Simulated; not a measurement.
# TiN₄H₈: single points with varied inputs

Aim: run TiN₄H₈ under a spread of inputs, and see what each costs and gives.

Computed with an electronic-structure code, Gaussian basis. Level: the settings change from run to run.

### 1 The geometry

The geometry comes from an earlier relaxation with PBE0-D4 in a triple-zeta def2 set; it is a stationary point, not always the lowest conformer.

SMILES `[NH2][Ti]([NH2])([NH2])[NH2]`, 13 atoms, charge 0, spin multiplicity 1.

Atoms are counted from 1 here; the program's logs count them from 0.

Bond lengths: N1–Ti2 1.893 Å, N1–H6 1.011 Å, N1–H7 1.009 Å, Ti2–N3 1.893 Å, Ti2–N4 1.893 Å, Ti2–N5 1.893 Å, N3–H8 1.011 Å, N3–H9 1.009 Å, N4–H10 1.009 Å, N4–H11 1.011 Å, N5–H12 1.011 Å, N5–H13 1.009 Å. Angles: Ti2–N1–H6 123.0°, Ti2–N1–H7 126.6°, H6–N1–H7 110.1°, N1–Ti2–N3 110.0°, N1–Ti2–N4 108.3°, N1–Ti2–N5 109.9°, N3–Ti2–N4 110.2°, N3–Ti2–N5 108.3°, N4–Ti2–N5 110.0°, Ti2–N3–H8 122.9°, Ti2–N3–H9 126.7°, H8–N3–H9 110.1°, Ti2–N4–H10 126.7°, Ti2–N4–H11 123.0°, H10–N4–H11 110.1°, Ti2–N5–H12 123.0°, Ti2–N5–H13 126.6°, H12–N5–H13 110.1°.

### 2 BLYP/def2-TZVP

Options: atoms shaken by 0.03 Å.

in.yaml reads:

```yaml
crystal:
  periodic: [false, false, false]
  atoms:
    - {symbol: N, position_ang: [-1.444573, 1.171781, 0.325725]}
    - {symbol: Ti, position_ang: [0.085277, -0.036283, 0.038710]}
    - {symbol: N, position_ang: [-0.306863, -1.618488, 0.947702]}
    - {symbol: N, position_ang: [0.147882, -0.318763, -1.827096]}
    - {symbol: N, position_ang: [1.614405, 0.781732, 0.604012]}
    - {symbol: H, position_ang: [-1.613690, 1.982296, -0.350441]}
    - {symbol: H, position_ang: [-2.154644, 1.108406, 1.008278]}
    - {symbol: H, position_ang: [-0.071873, -1.728786, 1.878204]}
    - {symbol: H, position_ang: [-0.578540, -2.523859, 0.538858]}
    - {symbol: H, position_ang: [0.958731, -0.322719, -2.400734]}
    - {symbol: H, position_ang: [-0.733439, -0.405407, -2.477679]}
    - {symbol: H, position_ang: [2.469177, 0.232406, 0.863694]}
    - {symbol: H, position_ang: [1.847276, 1.737855, 0.866401]}
basis:
  gaussian: {orbitals: def2-TZVP}
hamiltonian: {xc: {name: BLYP}}
```

The run is started by

```sh
$ dft run in.yaml --threads 2 --pin off --events-out ev --progress --plain --max-ram 22528MiB --backend cpu
```

Log:

```text
Functional definition: BLYP
  name "BLYP"
  cite "Becke, Phys. Rev. A 38, 3098 (1988) doi:10.1103/PhysRevA.38.3098"
  cite "Lee, Yang & Parr, Phys. Rev. B 37, 785 (1988) doi:10.1103/PhysRevB.37.785"
  parameter beta = 0.0042
  parameter a = 0.04918
  parameter b = 0.132
  parameter c = 0.2533
  parameter d = 0.349
  exchange = b88_x(beta = beta)
  correlation = lyp_c(a = a, b = b, c = c, d = d)
1385 factors; their error is unknown
mean field evaluation 1: about -29168.9132 eV, gradient 1.5e2 eV
mean field evaluation 2: about -28749.8495 eV, gradient 5.2e2 eV
mean field evaluation 4: about -29166.0459 eV, gradient 1.7e2 eV
mean field evaluation 8: about -29210.5734 eV, gradient 3.9e-1 eV
mean field -29210.57363933 eV, -1073.4687816075 hartree, gradient 2.0e-5 eV, S^2 0.000000; 0 other end points of the search recorded, 0 dependent functions left out
reference -29210.57404352 eV, -1073.4687964613 hartree; 29, 29 occupied and 188, 188 virtual orbitals, 1385 factors
Total energy: -29210.57404352 eV, -1073.4687964613 hartree
```

It took 3.7 s on 2 threads of AMD EPYC 7R13, shared host; peak memory 0.32 GiB.

### 3 PBE-QIDH/cc-pVTZ-DK

Options: charge -1, multiplicity 2.

in.yaml reads:

```yaml
crystal:
  periodic: [false, false, false]
  atoms:
    - {symbol: N, position_ang: [-1.432443, 1.191610, 0.313555]}
    - {symbol: Ti, position_ang: [0.001584, -0.003896, 0.000483]}
    - {symbol: N, position_ang: [-0.289807, -1.625011, 0.934162]}
    - {symbol: N, position_ang: [0.107167, -0.331133, -1.861136]}
    - {symbol: N, position_ang: [1.621304, 0.755790, 0.618682]}
    - {symbol: H, position_ang: [-1.645158, 1.967700, -0.298066]}
    - {symbol: H, position_ang: [-2.142089, 1.107402, 1.026128]}
    - {symbol: H, position_ang: [-0.079717, -1.738803, 1.916300]}
    - {symbol: H, position_ang: [-0.571685, -2.508445, 0.535965]}
    - {symbol: H, position_ang: [0.940965, -0.315733, -2.429429]}
    - {symbol: H, position_ang: [-0.708184, -0.458189, -2.444911]}
    - {symbol: H, position_ang: [2.445544, 0.206195, 0.819444]}
    - {symbol: H, position_ang: [1.772920, 1.717610, 0.883824]}
basis:
  gaussian: {orbitals: cc-pVTZ-DK}
total_charge: -1
magnetization: {spin_polarized: true, initial_magnetization: 1}
hamiltonian: {xc: {name: PBE-QIDH}}
```

The run is started by

```sh
$ dft run in.yaml --threads 2 --pin off --events-out ev --progress --plain --max-ram 22528MiB --backend cuda --devices 0, --max-vram 18GiB
```

Log, shortened:

```text
Functional definition: PBE-QIDH
  name "PBE-QIDH"
  cite "Brémond, Sancho-García, Pérez-Jiménez & Adamo, J. Chem. Phys. 141, 031101 (2014) doi:10.1063/1.4890314"
  cite "Perdew, Burke & Ernzerhof, Phys. Rev. Lett. 77, 3865 (1996) doi:10.1103/PhysRevLett.77.3865"
[...]
1848 factors; integrals over basis functions are off by at most 1.2e-3 eV
[...]
mean field -29303.11578004 eV, -1076.8696425512 hartree, gradient 2.8e-6 eV, S^2 0.753597; 14 other end points of the search recorded, 0 dependent functions left out
9 core orbitals not correlated: weight in the atoms' cores, before any rotation towards them, 1.000 or more for the frozen orbitals, at most 0.000 for the correlated occupied ones
reference -29303.11580926 eV, -1076.8696436249 hartree; 21, 20 occupied and 270, 271 virtual orbitals, 1848 factors
second order -40.00281883 eV of doubles, -0.00000000 eV of singles
Total energy: -29316.45008220 eV, -1077.3596691172 hartree
Relativity: scalar
```

It took 36 s on 1 × H100 (card shared with other runs) with 2 threads of AMD EPYC 7R13, shared host; peak host memory 1.5 GiB.

⟨S²⟩ 0.754.

### 4 LC-wPBE/def2-SVPD

Set apart from the defaults: atoms shaken by 0.15 Å.

in.yaml reads:

```yaml
crystal:
  periodic: [false, false, false]
  atoms:
    - {symbol: N, position_ang: [-1.409090, 1.160104, 0.255764]}
    - {symbol: Ti, position_ang: [-0.073768, -0.303367, -0.060591]}
    - {symbol: N, position_ang: [-0.118267, -1.527737, 1.158030]}
    - {symbol: N, position_ang: [0.056438, -0.288543, -2.094853]}
    - {symbol: N, position_ang: [1.850931, 0.690475, 0.693119]}
    - {symbol: H, position_ang: [-1.609143, 1.811786, -0.352596]}
    - {symbol: H, position_ang: [-2.004016, 1.301049, 0.937373]}
    - {symbol: H, position_ang: [0.041176, -1.475390, 2.038678]}
    - {symbol: H, position_ang: [-0.574082, -2.412829, 0.449018]}
    - {symbol: H, position_ang: [0.868051, -0.370391, -2.705068]}
    - {symbol: H, position_ang: [-0.892297, -0.619507, -2.459924]}
    - {symbol: H, position_ang: [2.468723, 0.025931, 0.910437]}
    - {symbol: H, position_ang: [1.786611, 1.684586, 0.821899]}
basis:
  gaussian: {orbitals: def2-SVPD}
hamiltonian: {xc: {name: LC-wPBE}}
output: {forces: true}
```

The run is started by

```sh
$ dft run in.yaml --threads 2 --pin off --events-out ev --progress --plain --max-ram 22528MiB --backend cpu
```

Log, shortened:

```text
Functional definition: LC-wPBE
  name "LC-wPBE"
  cite "Vydrov & Scuseria, J. Chem. Phys. 125, 234109 (2006) doi:10.1063/1.2409292"
  cite "Heyd & Scuseria, J. Chem. Phys. 120, 7274 (2004) doi:10.1063/1.1668634"
  cite "Ernzerhof & Perdew, J. Chem. Phys. 109, 3313 (1998) doi:10.1063/1.476928"
  cite "Perdew, Burke & Ernzerhof, Phys. Rev. Lett. 77, 3865 (1996) doi:10.1103/PhysRevLett.77.3865"
  parent pbe
[...]
1588 factors; their error is unknown
658 factors; integrals over basis functions are off by at most 8.2e-6 eV
[...]
mean field -29188.98617866 eV, -1072.6754570605 hartree, gradient 3.5e-5 eV, S^2 0.000000; 0 other end points of the search recorded, 0 dependent functions left out
[...]
reference -29188.98617868 eV, -1072.6754570609 hartree; 29, 29 occupied and 149, 149 virtual orbitals, 1588 factors
Total energy: -29188.98617868 eV, -1072.6754570609 hartree
[...]
Atom 3 at     0.056438    -0.288543    -2.094853 Å, force    -2.038064    -1.219017     2.135591 eV/Å
Atom 4 at     1.850931     0.690475     0.693119 Å, force    -7.632993     0.545202    -3.160294 eV/Å
Atom 5 at    -1.609143     1.811786    -0.352596 Å, force    -0.803876     4.347989    -4.881420 eV/Å
Atom 6 at    -2.004016     1.301049     0.937373 Å, force    -3.691414     0.427415     5.162274 eV/Å
Atom 7 at     0.041176    -1.475390     2.038678 Å, force     1.095874    -0.871560     7.983265 eV/Å
Atom 8 at    -0.574082    -2.412829     0.449018 Å, force     1.785794     2.655950     3.868481 eV/Å
Atom 9 at     0.868051    -0.370391    -2.705068 Å, force    -0.595033    -0.195543    -0.042012 eV/Å
Atom 10 at    -0.892297    -0.619507    -2.459924 Å, force     2.128746     0.584376    -0.096798 eV/Å
Atom 11 at     2.468723     0.025931     0.910437 Å, force     3.735712    -2.198705     1.575608 eV/Å
Atom 12 at     1.786611     1.684586     0.821899 Å, force     0.893384    -0.151756     0.407123 eV/Å
Dipole moment:    -0.461201    -0.609602     0.120622 e Å
```

It took 5.5 s on 2 threads of AMD EPYC 7R13, shared host; peak memory 0.42 GiB.

Largest force 11.658 eV/Å, dipole 3.72 D.

### 5 B2PLYP/6-31G

This run has density fitting with def2-universal-jkfit.

in.yaml reads:

```yaml
crystal:
  periodic: [false, false, false]
  atoms:
    - {symbol: N, position_ang: [-1.432443, 1.191610, 0.313555]}
    - {symbol: Ti, position_ang: [0.001584, -0.003896, 0.000483]}
    - {symbol: N, position_ang: [-0.289807, -1.625011, 0.934162]}
    - {symbol: N, position_ang: [0.107167, -0.331133, -1.861136]}
    - {symbol: N, position_ang: [1.621304, 0.755790, 0.618682]}
    - {symbol: H, position_ang: [-1.645158, 1.967700, -0.298066]}
    - {symbol: H, position_ang: [-2.142089, 1.107402, 1.026128]}
    - {symbol: H, position_ang: [-0.079717, -1.738803, 1.916300]}
    - {symbol: H, position_ang: [-0.571685, -2.508445, 0.535965]}
    - {symbol: H, position_ang: [0.940965, -0.315733, -2.429429]}
    - {symbol: H, position_ang: [-0.708184, -0.458189, -2.444911]}
    - {symbol: H, position_ang: [2.445544, 0.206195, 0.819444]}
    - {symbol: H, position_ang: [1.772920, 1.717610, 0.883824]}
basis:
  gaussian: {orbitals: 6-31G, fitting: {mean_field: def2-universal-jkfit}}
hamiltonian: {xc: {name: B2PLYP}}
output: {forces: true}
```

Launched as before.

Log, shortened:

```text
Functional definition: B2PLYP
  name "B2PLYP"
  cite "Grimme, J. Chem. Phys. 124, 034108 (2006) doi:10.1063/1.2148954"
  cite "Becke, Phys. Rev. A 38, 3098 (1988) doi:10.1103/PhysRevA.38.3098"
  cite "Lee, Yang & Parr, Phys. Rev. B 37, 785 (1988) doi:10.1103/PhysRevB.37.785"
[...]
716 factors; integrals over basis functions are off by at most 2.1e-2 eV
[...]
mean field -29184.63688454 eV, -1072.5156234495 hartree, gradient 7.8e-6 eV, S^2 0.000000; 0 other end points of the search recorded, 0 dependent functions left out
9 core orbitals not correlated: weight in the atoms' cores, before any rotation towards them, 1.000 or more for the frozen orbitals, at most 0.000 for the correlated occupied ones
reference -29184.63712450 eV, -1072.5156322677 hartree; 20, 20 occupied and 52, 52 virtual orbitals, 716 factors
second order -25.15288406 eV of doubles, -0.00000000 eV of singles
[...]
Atom 3 at     0.107167    -0.331133    -1.861136 Å, force     0.005816     0.015755    -0.298449 eV/Å
Atom 4 at     1.621304     0.755790     0.618682 Å, force     0.232264     0.101036     0.162403 eV/Å
Atom 5 at    -1.645158     1.967700    -0.298066 Å, force     0.019131     0.269910    -0.232009 eV/Å
Atom 6 at    -2.142089     1.107402     1.026128 Å, force    -0.156115    -0.092822     0.279407 eV/Å
Atom 7 at    -0.079717    -1.738803     1.916300 Å, force     0.055588     0.052658     0.348067 eV/Å
Atom 8 at    -0.571685    -2.508445     0.535965 Å, force    -0.126346    -0.223984    -0.213167 eV/Å
Atom 9 at     0.940965    -0.315733    -2.429429 Å, force     0.321179    -0.007490    -0.087993 eV/Å
Atom 10 at    -0.708184    -0.458189    -2.444911 Å, force    -0.325434    -0.073557    -0.125567 eV/Å
Atom 11 at     2.445544     0.206195     0.819444 Å, force     0.253517    -0.250958     0.006427 eV/Å
Atom 12 at     1.772920     1.717610     0.883824 Å, force    -0.041176     0.328780     0.025237 eV/Å
Dipole moment:     0.000283    -0.003059    -0.001411 e Å
```

Wall time 7 s (2 threads of AMD EPYC 7R13, shared host); peak memory 0.26 GiB.

Largest force 0.357 eV/Å, dipole 0.02 D.

(Continued in part 2 of 2.)
